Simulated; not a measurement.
# BAs (100): what the settings of a slab run do, part 3 of 4

Aim: change the settings of a slab run of BAs (100), some on purpose to poor values, and see what happens to convergence, surface energy and work function.

DFT PBEsol, scalar-relativistic, plane waves, PAW.

## (6) Setting: cutoff 700 eV

input.yaml reads:

```yaml
crystal:
  lattice:
    - [3.371397318, 0.0, 0.0]
    - [0.0, 3.371397318, 0.0]
    - [0.0, 0.0, 24.5357516225]
  atoms:
    - { symbol: B, position: [0.5, 0.5, 0.3056763907] }
    - { symbol: As, position: [0.5, 0.0, 0.3542572931] }
    - { symbol: B, position: [0.0, 0.0, 0.4028381954] }
    - { symbol: As, position: [0.0, 0.5, 0.4514190977] }
    - { symbol: B, position: [0.5, 0.5, 0.5] }
    - { symbol: As, position: [0.5, 0.0, 0.5485809023] }
    - { symbol: B, position: [0.0, 0.0, 0.5971618046] }
    - { symbol: As, position: [0.0, 0.5, 0.6457427069] }
    - { symbol: B, position: [0.5, 0.5, 0.6943236093] }
basis:
  ecutwfc: 700
kpoints:
  mp_grid: { grid: [8, 8, 1] }
hamiltonian:
  xc: pbesol
scf:
  occupations: { method: gaussian, width: 0.05 }
output:
  forces: true
  stress: true
  eigenvalues: true
efield:
  axis: 3
  dipole_correction: true
  ramp_width: 0.04
```

Run with:

```console
> dft run input.yaml --threads 1 --pin off --max-ram 2560MiB --backend cpu --events-out ev --progress --plain --runs-dir out
```

Standard output:

```text
Warning: RAYON_NUM_THREADS=1 ignored (pool sized by the plan → 1); use --threads N
Engine: dft, x86_64-unknown-linux-gnu
Pseudopotentials: kind: paw
Pseudopotential: B, paw, valence charge 3, recommended cutoff 420 eV (normal), B.paw
Pseudopotential: As, paw, valence charge 15, recommended cutoff 420 eV (normal), As.paw
Functional definition: PBEsol
  exchange = pbesol_x
  correlation = pbesol_c
Crystal: 9 atoms, lattice volume = 278.881 Å³
Basis set: ecut = 700 eV, 11721 PW (Γ), exchange–correlation on 60×60×432 points (8 copies of the dense FFT grid, shifted against one another)
Bands: 47, of which v1, the nominal top of the filled ones, is band 38 counted from 1 (37 counted from 0)
Symmetry: 4 space group operations
k-points: 25 of 64
Non-local potential: B, projectors of the file, l = 0: 2, l = 1: 2, l = 2: 1
Non-local potential: As, projectors of the file, l = 0: 2, l = 1: 2, l = 2: 3, l = 3: 1
PAW form: soft (Blöchl's): semilocal exchange-correlation on the pseudo side does not see the compensation charge
PAW frozen core: B, regenerated for the run's functional, and the local potential with it (the file was generated under x = pbe(κ = 0.804, μ = 0.2195149727645171), c = pbe(β = 0.06672455060314922))
PAW frozen core: As, regenerated for the run's functional, and the local potential with it (the file was generated under x = pbe(κ = 0.804, μ = 0.2195149727645171), c = pbe(β = 0.06672455060314922))
PAW one-centre angular grid: B, 110 points (default); XC on 64 Gauss nodes
PAW one-centre angular grid: As, 590 points (default); XC on 64 Gauss nodes
Initial density: superposition of atomic densities (neutral atoms: chi_scale 0, normalization atom), corrected by the library's trained network
Initial wavefunctions: pseudopotential atomic-orbital guess
Functional: x = pbesol(κ = 0.804, μ = 0.12345679012345678), c = pbesol(β = 0.046)
SCF iter   1: F=—  HF=-20008.491079 eV  |F-HF|=—  |Δ(HF+E_count)|=         —  Δρ=5.26e-3  dr2=3.57e-1  ethr=1.77e-3  p=0.000 e·Å  D=1.82e-13 V/Å  ΔV_dip=-0.00 eV  dr2_dipole=1.01e-6  V_vac-E_F(+/−)=5.83/5.83 eV  ⟨swp⟩=7.2  Hψ=4948  notcnv=0  defer=16
efield: sawtooth ramp at fractional position 0.9800 (placed from the atoms, in the widest stretch of the axis that holds none; the zero of the levels goes with the place), width 0.0400; the density the first Hamiltonian is built on has a dipole p = 0.000 e·Å; the dipole correction subtracts the counter field D = 1.82e-13 V/Å, which shifts the + side's vacuum level by -0.00 eV against the − side's; the planar-averaged density in the ramp window peaks in size at 2.2e-5 e/Å³
preconditioner: auto → LDOS  [metal: Δε(μ)=0.015 eV  Ē_g=9.481 eV  σ=0.050 eV  W_gap=0.16  n_scr=52 (ndim 8)  ℏωp=13.2 eV  f_vac=0.498  D(μ)=7.81/eV (n_scr^D=52)  β→1.0]
SCF iter   2: F=—  HF=-20008.440600 eV  |F-HF|=—  |Δ(HF+E_count)|=   5.05e-2  Δρ=3.15e-3  dr2=9.80e-2  ethr=4.76e-4  p=-0.000 e·Å  D=-9.30e-6 V/Å  ΔV_dip=0.00 eV  dr2_dipole=2.02e-7  V_vac-E_F(+/−)=5.76/5.76 eV  ⟨swp⟩=3.1  Hψ=1749  notcnv=0  defer=72
SCF iter   3: F=—  HF=-20008.446005 eV  |F-HF|=—  |Δ(HF+E_count)|=   5.41e-3  Δρ=1.71e-3  dr2=4.78e-2  ethr=1.31e-4  p=-0.000 e·Å  D=-2.02e-6 V/Å  ΔV_dip=0.00 eV  dr2_dipole=2.84e-7  V_vac-E_F(+/−)=5.77/5.77 eV  ⟨swp⟩=2.6  Hψ=1726  notcnv=0  defer=72
SCF iter   4: F=—  HF=-20008.440652 eV  |F-HF|=—  |Δ(HF+E_count)|=   5.35e-3  Δρ=7.58e-4  dr2=8.31e-3  ethr=6.37e-5  p=-0.000 e·Å  D=-8.84e-7 V/Å  ΔV_dip=0.00 eV  dr2_dipole=1.63e-7  V_vac-E_F(+/−)=5.75/5.75 eV  ⟨swp⟩=2.4  Hψ=1487  notcnv=0  defer=72
SCF iter   5: F=—  HF=-20008.440175 eV  |F-HF|=—  |Δ(HF+E_count)|=   4.77e-4  Δρ=3.75e-4  dr2=2.08e-3  ethr=1.11e-5  p=0.000 e·Å  D=1.83e-6 V/Å  ΔV_dip=-0.00 eV  dr2_dipole=6.03e-9  V_vac-E_F(+/−)=5.76/5.76 eV  ⟨swp⟩=1.8  Hψ=1194  notcnv=0  defer=72
SCF iter   6: F=—  HF=-20008.439935 eV  |F-HF|=—  |Δ(HF+E_count)|=   2.40e-4  Δρ=1.82e-4  dr2=3.55e-4  ethr=2.77e-6  p=0.000 e·Å  D=2.83e-6 V/Å  ΔV_dip=-0.00 eV  dr2_dipole=8.65e-9  V_vac-E_F(+/−)=5.77/5.77 eV  ⟨swp⟩=2.0  Hψ=1311  notcnv=0  defer=72
SCF iter   7: F=—  HF=-20008.439910 eV  |F-HF|=—  |Δ(HF+E_count)|=   2.45e-5  Δρ=6.01e-5  dr2=1.87e-5  ethr=4.73e-7  p=0.000 e·Å  D=8.90e-7 V/Å  ΔV_dip=-0.00 eV  dr2_dipole=2.96e-9  V_vac-E_F(+/−)=5.78/5.78 eV  ⟨swp⟩=2.0  Hψ=1431  notcnv=0  defer=72
SCF iter   8: F=—  HF=-20008.439945 eV  |F-HF|=—  |Δ(HF+E_count)|=   3.47e-5  Δρ=2.16e-5  dr2=2.92e-6  ethr=2.49e-8  p=0.000 e·Å  D=3.98e-7 V/Å  ΔV_dip=-0.00 eV  dr2_dipole=4.59e-10  V_vac-E_F(+/−)=5.78/5.78 eV  ⟨swp⟩=2.0  Hψ=2123  notcnv=0  defer=72
SCF iter   9: F=—  HF=-20008.439946 eV  |F-HF|=—  |Δ(HF+E_count)|=   8.70e-7  Δρ=7.41e-6  dr2=2.40e-7  ethr=3.90e-9  p=0.000 e·Å  D=8.67e-8 V/Å  ΔV_dip=-0.00 eV  dr2_dipole=3.99e-12  V_vac-E_F(+/−)=5.79/5.79 eV  ⟨swp⟩=2.0  Hψ=2047  notcnv=0  defer=72
SCF iter  10: F=-20008.439947 eV  HF=-20008.439946 eV  |F-HF|=7.32e-8  |Δ(HF+E_count)|=   4.24e-7  Δρ=2.93e-6  dr2=3.65e-8  ethr=1.33e-10  p=0.000 e·Å  D=8.08e-8 V/Å  ΔV_dip=-0.00 eV  dr2_dipole=8.67e-12  V_vac-E_F(+/−)=5.79/5.79 eV  ⟨swp⟩=14.0  Hψ=5599  notcnv=0
SCF 1 converged in 10 iterations: F = -20008.439947 eV  dr2 = 3.65e-8
SCF converged after 10 iterations
Free energy (F): -20008.439947 eV
Harris-Foulkes:  -20008.439946 eV  (|F-HF|=7.32e-8)
Internal energy: -20008.429120 eV  (E = F + TS)
E sigma→0 (E₀):  -20008.434533 eV
Entropy (-TS):   -0.010827 eV (-1.203 meV/atom)
Fermi energy:    1.288047 eV
Dipole field:    D = -0.000003 V/Å  (p = -0.000005 e·Å, saw-weighted, corrected)
Work function:   Φ+ = 5.7868 eV   Φ− = 5.7867 eV
Levels:          The Fermi level and band energies are counted from a zero that moves with the ramp; work functions are not
--- Per-component energies (eV) ---
  E_band       = -1559.571544
  E_kinetic    = 636.680554
  E_local      = -72430.922820  (includes V_loc(G=0)·N_el)
  E_nonlocal   = -2605.905336
  E_hartree    = 36218.569296
  E_xc         = -466.338645
  E_vxc        = -497.031675  (∫ρ·V_xc dr)
  E_paw        = -7555.393857  (= ΣΔE_a)
  E_vpaw       = 900.438434  (= ΣTr[D̂ρ^β])
  E_aug_tail   = -0.000014  (compensation charges beyond the density's cutoff)
  E_efield     = 0.000000  (sawtooth field / dipole correction)
  E_vefield    = 0.000000  (∫n·V_field dr)
  E_ewald      = 26190.942433
  E_core_change = 3.939269  (= ΣΔE_core)
  E_smearing   = -0.010827  (= −TS)
  E_closure    = -0.000000  (closes the sum)
  Σ components = -20008.439947   (vs F -20008.439947, Δ=0.00e0)
--- Forces (eV/Å), atoms counted from 1 ---
  atom   1  B      0.00000000     0.00000000     1.30970560
  atom   2  As    -0.00000000     0.00000000    -1.35536573
  atom   3  B      0.00000000     0.00000000     0.17120575
  atom   4  As    -0.00000000     0.00000000    -0.17942989
  atom   5  B      0.00000000     0.00000000     0.00000027
  atom   6  As     0.00000000     0.00000000     0.17943041
  atom   7  B     -0.00000000     0.00000000    -0.17120606
  atom   8  As     0.00000000     0.00000000     1.35536494
  atom   9  B     -0.00000000     0.00000000    -1.30970393
  max |Σ_I F_I| component: 1.36e-6 eV/Å
--- Stress (GPa, compression-positive) ---
       -1.101688       0.000000      -0.000000
        0.000000      -1.101684       0.000000
       -0.000000       0.000000      -1.829213
  P = ⅓ Tr σ = -1.3442 GPa (-13.442 kbar)
--- Band table (eV; the first three rows and the last of 25) ---
  k-point 0: bands = ["-34.7542", "-34.7515", "-34.7483", "-34.7483", "-34.7402", "-34.7402", "-34.7345", "-34.7314", "-34.7243", "-34.7212", "-34.5582", "-34.5582", "-34.5526", "-34.5525", "-34.5312", "-34.5312", "-34.5213", "-34.5213", "-34.5014", "-34.5014", "-14.1059", "-13.2851", "-12.1179", "-10.8411", "-6.8629", "-5.2329", "-3.1158", "-2.7398", "-2.7398", "-1.9116", "-1.9116", "-0.8929", "-0.7292", "-0.7292", "0.5596", "0.5596", "1.2742", "1.7163", "2.4972", "2.5290", "3.3946", "3.4228", "3.5939", "3.5939", "4.4173", "4.8655", "5.8416"]
  k-point 1: bands = ["-34.7528", "-34.7503", "-34.7484", "-34.7480", "-34.7409", "-34.7405", "-34.7338", "-34.7310", "-34.7245", "-34.7217", "-34.5587", "-34.5581", "-34.5525", "-34.5509", "-34.5317", "-34.5312", "-34.5211", "-34.5195", "-34.5018", "-34.5018", "-13.9362", "-13.1249", "-11.9803", "-10.7550", "-6.7836", "-5.3650", "-3.8344", "-3.3717", "-2.5931", "-2.4714", "-1.8951", "-1.7874", "-0.8639", "-0.6531", "-0.2454", "0.5326", "1.4354", "1.4972", "2.8549", "3.2145", "3.4656", "3.6872", "4.1514", "4.3191", "4.8793", "5.3513", "5.6790"]
  k-point 2: bands = ["-34.7500", "-34.7485", "-34.7476", "-34.7472", "-34.7429", "-34.7415", "-34.7319", "-34.7297", "-34.7250", "-34.7229", "-34.5598", "-34.5580", "-34.5524", "-34.5473", "-34.5328", "-34.5311", "-34.5203", "-34.5152", "-34.5028", "-34.5028", "-13.4368", "-12.6628", "-11.6116", "-10.6126", "-6.7514", "-6.0849", "-5.1891", "-4.2796", "-3.6291", "-2.8273", "-2.1708", "-1.7583", "-1.4444", "-0.7232", "-0.4798", "0.3843", "1.0419", "1.4062", "2.6173", "3.3891", "3.9298", "4.1952", "4.6228", "4.8432", "5.8375", "6.0526", "6.2005"]
  k-point 24: bands = ["-34.7534", "-34.7514", "-34.7425", "-34.7407", "-34.7339", "-34.7339", "-34.7307", "-34.7307", "-34.7250", "-34.7250", "-34.5607", "-34.5607", "-34.5424", "-34.5424", "-34.5339", "-34.5339", "-34.5075", "-34.5075", "-34.5063", "-34.5063", "-10.1025", "-10.1024", "-9.7822", "-9.7822", "-7.2797", "-7.2773", "-7.0124", "-5.8334", "-5.6939", "-3.9697", "-3.7772", "-3.7772", "-3.7050", "-3.2462", "-2.9447", "-2.9447", "0.8890", "0.8890", "1.0181", "1.3114", "3.3664", "3.8231", "3.8231", "4.0570", "5.5851", "5.9177", "6.2560"]
```

Wall time 1.7 min (1 thread of Intel Xeon at 2.50GHz (Skylake/Cascade Lake), shared host); peak memory 0.88 GiB.

From the log: work function 5.79 eV.

## (7) Try: the slab 3 repeats of the bulk cell thinner

input.yaml reads:

```yaml
crystal:
  lattice:
    - [3.371397318, 0.0, 0.0]
    - [0.0, 3.371397318, 0.0]
    - [0.0, 0.0, 17.3839379056]
  atoms:
    - { symbol: B, position: [0.5, 0.5, 0.4314327422] }
    - { symbol: As, position: [0.5, 0.0, 0.5] }
    - { symbol: B, position: [0.0, 0.0, 0.5685672578] }
basis:
  ecutwfc: 420
kpoints:
  mp_grid: { grid: [8, 8, 1] }
hamiltonian:
  xc: pbesol
scf:
  occupations: { method: gaussian, width: 0.05 }
  max_iter: 87
output:
  forces: true
  stress: true
  eigenvalues: true
  write_density: true
  write_potential: true
  elf: true
  volumetric_format: npy
efield:
  axis: 3
  dipole_correction: true
  ramp_width: 0.04
```

Run with:

```console
> dft run input.yaml --threads 1 --pin off --max-ram 2560MiB --backend cpu --events-out ev --progress --plain --runs-dir out
```

Standard output:

```text
Warning: RAYON_NUM_THREADS=1 ignored (pool sized by the plan → 1); use --threads N
[... 7 set-up lines as earlier in the session ...]
Crystal: 3 atoms, lattice volume = 197.591 Å³
Basis set: ecut = 420 eV, 3883 PW (Γ), exchange–correlation on 48×48×240 points (8 copies of the dense FFT grid, shifted against one another)
Bands: 15, of which v1, the nominal top of the filled ones, is band 11 counted from 1 (10 counted from 0)
[... 1 set-up line as earlier in the session ...]
k-points: 25 of 64
[... 10 set-up lines as earlier in the session ...]
SCF iter   1: F=—  HF=-5111.897571 eV  |F-HF|=—  |Δ(HF+E_count)|=         —  Δρ=4.34e-3  dr2=5.70e-2  ethr=1.77e-3  p=0.000 e·Å  D=3.77e-14 V/Å  ΔV_dip=-0.00 eV  dr2_dipole=2.20e-8  V_vac-E_F(+/−)=5.70/5.70 eV  ⟨swp⟩=6.8  Hψ=2308  notcnv=0
efield: sawtooth ramp at fractional position 0.9800 (placed from the atoms, in the widest stretch of the axis that holds none; the zero of the levels goes with the place), width 0.0400; the density the first Hamiltonian is built on has a dipole p = 0.000 e·Å; the dipole correction subtracts the counter field D = 3.77e-14 V/Å, which shifts the + side's vacuum level by -0.00 eV against the − side's; the planar-averaged density in the ramp window peaks in size at 8.0e-6 e/Å³
preconditioner: auto → LDOS  [metal: Δε(μ)=0.016 eV  Ē_g=8.433 eV  σ=0.050 eV  W_gap=0.18  n_scr=14 (ndim 8)  ℏωp=8.8 eV  f_vac=0.655  D(μ)=8.68/eV (n_scr^D=78)  β→1.0]
SCF iter   2: F=—  HF=-5111.879072 eV  |F-HF|=—  |Δ(HF+E_count)|=   1.85e-2  Δρ=1.64e-3  dr2=6.74e-3  ethr=2.72e-4  p=-0.000 e·Å  D=-8.20e-6 V/Å  ΔV_dip=0.00 eV  dr2_dipole=1.12e-8  V_vac-E_F(+/−)=5.73/5.73 eV  ⟨swp⟩=2.6  Hψ=818  notcnv=0  defer=8
SCF iter   3: F=—  HF=-5111.883936 eV  |F-HF|=—  |Δ(HF+E_count)|=   4.86e-3  Δρ=6.76e-4  dr2=2.69e-3  ethr=3.21e-5  p=-0.000 e·Å  D=-2.67e-6 V/Å  ΔV_dip=0.00 eV  dr2_dipole=1.84e-8  V_vac-E_F(+/−)=5.69/5.69 eV  ⟨swp⟩=2.5  Hψ=713  notcnv=0  defer=8
SCF iter   4: F=—  HF=-5111.884395 eV  |F-HF|=—  |Δ(HF+E_count)|=   4.59e-4  Δρ=4.49e-4  dr2=9.59e-4  ethr=1.28e-5  p=-0.000 e·Å  D=-1.49e-6 V/Å  ΔV_dip=0.00 eV  dr2_dipole=2.45e-9  V_vac-E_F(+/−)=5.66/5.66 eV  ⟨swp⟩=2.2  Hψ=642  notcnv=0  defer=8
SCF iter   5: F=—  HF=-5111.884015 eV  |F-HF|=—  |Δ(HF+E_count)|=   3.80e-4  Δρ=2.11e-4  dr2=2.07e-4  ethr=4.57e-6  p=-0.000 e·Å  D=-1.32e-7 V/Å  ΔV_dip=0.00 eV  dr2_dipole=6.84e-10  V_vac-E_F(+/−)=5.64/5.64 eV  ⟨swp⟩=2.0  Hψ=620  notcnv=0  defer=8
SCF iter   6: F=—  HF=-5111.884005 eV  |F-HF|=—  |Δ(HF+E_count)|=   9.23e-6  Δρ=8.46e-5  dr2=3.31e-5  ethr=9.83e-7  p=0.000 e·Å  D=2.51e-7 V/Å  ΔV_dip=-0.00 eV  dr2_dipole=3.28e-11  V_vac-E_F(+/−)=5.63/5.63 eV  ⟨swp⟩=2.4  Hψ=473  notcnv=0  defer=8
SCF iter   7: F=—  HF=-5111.884022 eV  |F-HF|=—  |Δ(HF+E_count)|=   1.63e-5  Δρ=3.70e-5  dr2=3.13e-6  ethr=1.58e-7  p=-0.000 e·Å  D=-4.39e-8 V/Å  ΔV_dip=0.00 eV  dr2_dipole=9.23e-11  V_vac-E_F(+/−)=5.63/5.63 eV  ⟨swp⟩=3.0  Hψ=630  notcnv=0  defer=8
SCF iter   8: F=—  HF=-5111.884026 eV  |F-HF|=—  |Δ(HF+E_count)|=   4.22e-6  Δρ=1.07e-5  dr2=2.42e-7  ethr=1.49e-8  p=0.000 e·Å  D=5.74e-8 V/Å  ΔV_dip=-0.00 eV  dr2_dipole=9.18e-13  V_vac-E_F(+/−)=5.63/5.63 eV  ⟨swp⟩=2.0  Hψ=492  notcnv=0  defer=8
SCF iter   9: F=-5111.884027 eV  HF=-5111.884026 eV  |F-HF|=5.77e-8  |Δ(HF+E_count)|=   5.68e-7  Δρ=2.33e-6  dr2=1.48e-8  ethr=4.76e-10  p=-0.000 e·Å  D=-7.68e-8 V/Å  ΔV_dip=0.00 eV  dr2_dipole=8.57e-12  V_vac-E_F(+/−)=5.63/5.63 eV  ⟨swp⟩=12.5  Hψ=2679  notcnv=0
SCF 1 converged in 9 iterations: F = -5111.884027 eV  dr2 = 1.48e-8
WARN: The output density's exchange-correlation potential varies sharply where the density is thin. Do not read a vacuum level from v_tot or v_xc, or from such a field of the output density. On a cell that repeats whose density bears no net charge and no dipole along the vacuum's axis use v_es (v_loc + v_h of the components); under efield.dipole_correction with no amplitude use v_es + v_field, which holds any external_charges[].barrier, or the levels of the report's work_function block, which leave it out; under a non-zero efield.amplitude the vacuum is tilted and has no level; on a cell that repeats and bears such a dipole with no correction it is tilted too, and efield.dipole_correction with no amplitude gives each side of its ramp a level where efield: is served; in a cell that repeats whose density bears a net charge (total_charge, or a fill off its count) it is curved and has none; of a slab under crystal.periodic whose density bears no net charge use v_es, which has a level on each side, short of where the two are joined; of another it falls or rises all the way out and has none; of a slab beside external_charges read slab_vacuum_level instead, which it has where they leave it neutral. The grid or the basis barely resolves most such structure, and the values can differ between equally converged runs; as a rule a tighter scf.convergence.dr2_threshold does not remove it. Where the density itself ripples (under the LDA too) a higher basis.ecutwfc lessens it. The files hold the spikes' plane waves up to the density's cutoff. Files: v_tot_of_output_density and the like, and their columns of v_z.tsv (output.write_potential); v_xc_of_output_density and the like, and their columns of v_comp_z.tsv (output.write_potential_components). Measured: with its Gaussian average of σ = 0.25 Å subtracted twice, the exchange-correlation potential is over 0.1 eV at 10 of the grid points where the equally averaged density (valence and model cores) is under 1e-3 e/Å³, and 0.380 eV at the most among them, at an averaged density of 6.5e-8 e/Å³. The input density's (outcome.potential() and, of a run that writes arrays, v_tot and v_xc) is over 0.1 eV, so measured, at 102 points of its own thin density, 0.135 eV at the most. See output.write_potential in the manual, Limitations
SCF converged after 9 iterations
Free energy (F): -5111.884027 eV
Harris-Foulkes:  -5111.884026 eV  (|F-HF|=5.77e-8)
Internal energy: -5111.875814 eV  (E = F + TS)
E sigma→0 (E₀):  -5111.879920 eV
Entropy (-TS):   -0.008213 eV (-2.738 meV/atom)
Fermi energy:    -2.646897 eV
Dipole field:    D = -0.000004 V/Å  (p = -0.000004 e·Å, saw-weighted, corrected)
Work function:   Φ+ = 5.6266 eV   Φ− = 5.6266 eV
Levels:          The Fermi level and band energies are counted from a zero that moves with the ramp; work functions are not
--- Per-component energies (eV) ---
  E_band       = -474.139415
  E_kinetic    = 179.887480
  E_local      = -9213.279394  (includes V_loc(G=0)·N_el)
  E_nonlocal   = -638.848768
  E_hartree    = 4559.620118
  E_xc         = -134.489072
  E_vxc        = -144.809114  (∫ρ·V_xc dr)
  E_paw        = -1944.982775  (= ΣΔE_a)
  E_vpaw       = 223.665433  (= ΣTr[D̂ρ^β])
  E_aug_tail   = 0.000006  (compensation charges beyond the density's cutoff)
  E_efield     = 0.000000  (sawtooth field / dipole correction)
  E_vefield    = 0.000000  (∫n·V_field dr)
  E_ewald      = 2079.220742
  E_core_change = 0.995851  (= ΣΔE_core)
  E_smearing   = -0.008213  (= −TS)
  E_closure    = 0.000000  (closes the sum)
  Σ components = -5111.884027   (vs F -5111.884027, Δ=0.00e0)
--- Forces (eV/Å), atoms counted from 1 ---
  atom   1  B      0.00000000     0.00000000     0.90426733
  atom   2  As     0.00000000     0.00000000     0.00000787
  atom   3  B      0.00000000     0.00000000    -0.90427551
  max |Σ_I F_I| component: 3.05e-7 eV/Å
--- Stress (GPa, compression-positive) ---
       -1.378082       0.000000       0.000000
        0.000000      -1.378055       0.000000
        0.000000       0.000000      -1.748226
  P = ⅓ Tr σ = -1.5015 GPa (-15.015 kbar)
--- Band table (eV; the first three rows and the last of 25) ---
  k-point 0: bands = ["-38.5754", "-38.5754", "-38.5730", "-38.5556", "-38.5186", "-16.4561", "-9.8386", "-5.0700", "-5.0700", "-4.4570", "-2.0889", "-0.1139", "-0.1139", "0.5391", "0.5616"]
  k-point 1: bands = ["-38.5759", "-38.5753", "-38.5725", "-38.5542", "-38.5191", "-16.3132", "-9.7573", "-6.2161", "-4.9725", "-4.2199", "-1.9852", "-0.7200", "-0.0655", "0.7341", "1.7558"]
  k-point 2: bands = ["-38.5769", "-38.5752", "-38.5717", "-38.5505", "-38.5201", "-15.9153", "-9.6842", "-7.7749", "-4.7178", "-3.9144", "-2.5662", "-1.1244", "0.0443", "0.9706", "3.2288"]
  k-point 24: bands = ["-38.5780", "-38.5780", "-38.5668", "-38.5366", "-38.5247", "-13.6825", "-9.7932", "-9.7932", "-6.6501", "-4.1451", "-2.7091", "-2.7091", "-1.6761", "2.4249", "2.6628"]
```

Run time: 18 s. Hardware: 1 thread of Intel Xeon at 2.50GHz (Skylake/Cascade Lake), shared host; peak memory 0.42 GiB.

Read from this run: work function 5.63 eV.

## (8) Try: field of 4.0 V/Å along c

input.yaml reads:

```yaml
crystal:
  lattice:
    - [3.371397318, 0.0, 0.0]
    - [0.0, 3.371397318, 0.0]
    - [0.0, 0.0, 24.5357516225]
  atoms:
    - { symbol: B, position: [0.5, 0.5, 0.3056763907] }
    - { symbol: As, position: [0.5, 0.0, 0.3542572931] }
    - { symbol: B, position: [0.0, 0.0, 0.4028381954] }
    - { symbol: As, position: [0.0, 0.5, 0.4514190977] }
    - { symbol: B, position: [0.5, 0.5, 0.5] }
    - { symbol: As, position: [0.5, 0.0, 0.5485809023] }
    - { symbol: B, position: [0.0, 0.0, 0.5971618046] }
    - { symbol: As, position: [0.0, 0.5, 0.6457427069] }
    - { symbol: B, position: [0.5, 0.5, 0.6943236093] }
basis:
  ecutwfc: 420
kpoints:
  mp_grid: { grid: [8, 8, 1] }
hamiltonian:
  xc: pbesol
scf:
  occupations: { method: gaussian, width: 0.05 }
  max_iter: 78
output:
  forces: true
  stress: true
  eigenvalues: true
efield:
  axis: 3
  dipole_correction: true
  ramp_width: 0.04
  amplitude: 4.0
```

Run with:

```console
> dft run input.yaml --threads 1 --pin off --max-ram 2560MiB --backend cpu --events-out ev --progress --plain --runs-dir out
```

Standard output, shortened:

```text
Warning: RAYON_NUM_THREADS=1 ignored (pool sized by the plan → 1); use --threads N
[...]
[... 4 set-up lines as earlier in the session ...]
[...]
Crystal: 9 atoms, lattice volume = 278.881 Å³
Basis set: ecut = 420 eV, 5425 PW (Γ), exchange–correlation on 48×48×360 points (8 copies of the dense FFT grid, shifted against one another)
[...]
WARN: efield: at this solve's end the planar-averaged density reaches 3.25e-3 e/Å³ inside the ramp window [0.9392, 0.1941] (bound 1e-5 e/Å³); the window's nearer edge stands 2.74 Å from this solve's nearest atom along the axis. Its free energy, forces, stress, dipole, levels and responses [...]
  atom   2  As    -0.00000000     0.00000000    -1.06102723
  atom   3  B      0.00000000     0.00000000     0.23285364
  atom   4  As    -0.00000000     0.00000000    -0.16585219
  atom   5  B     -0.00000000     0.00000000    -0.00861244
  atom   6  As     0.00000000     0.00000000     0.08873755
  atom   7  B     -0.00000000     0.00000000    -0.10421009
  atom   8  As     0.00000000     0.00000000     1.84195551
[...]
--- Stress (GPa, compression-positive) ---
        2.225727       0.000000       0.000000
        0.000000       2.104093       0.000000
        0.000000       0.000000       1.155725
  P = ⅓ Tr σ = 1.8285 GPa (18.285 kbar)
--- Band table (eV; the first three rows and the last of 25) ---
[...]
```

Run time: 95 s. Hardware: 1 thread of Intel Xeon at 2.50GHz (Skylake/Cascade Lake), shared host; peak memory 0.57 GiB.

(Part 3 of 4 ends here.)
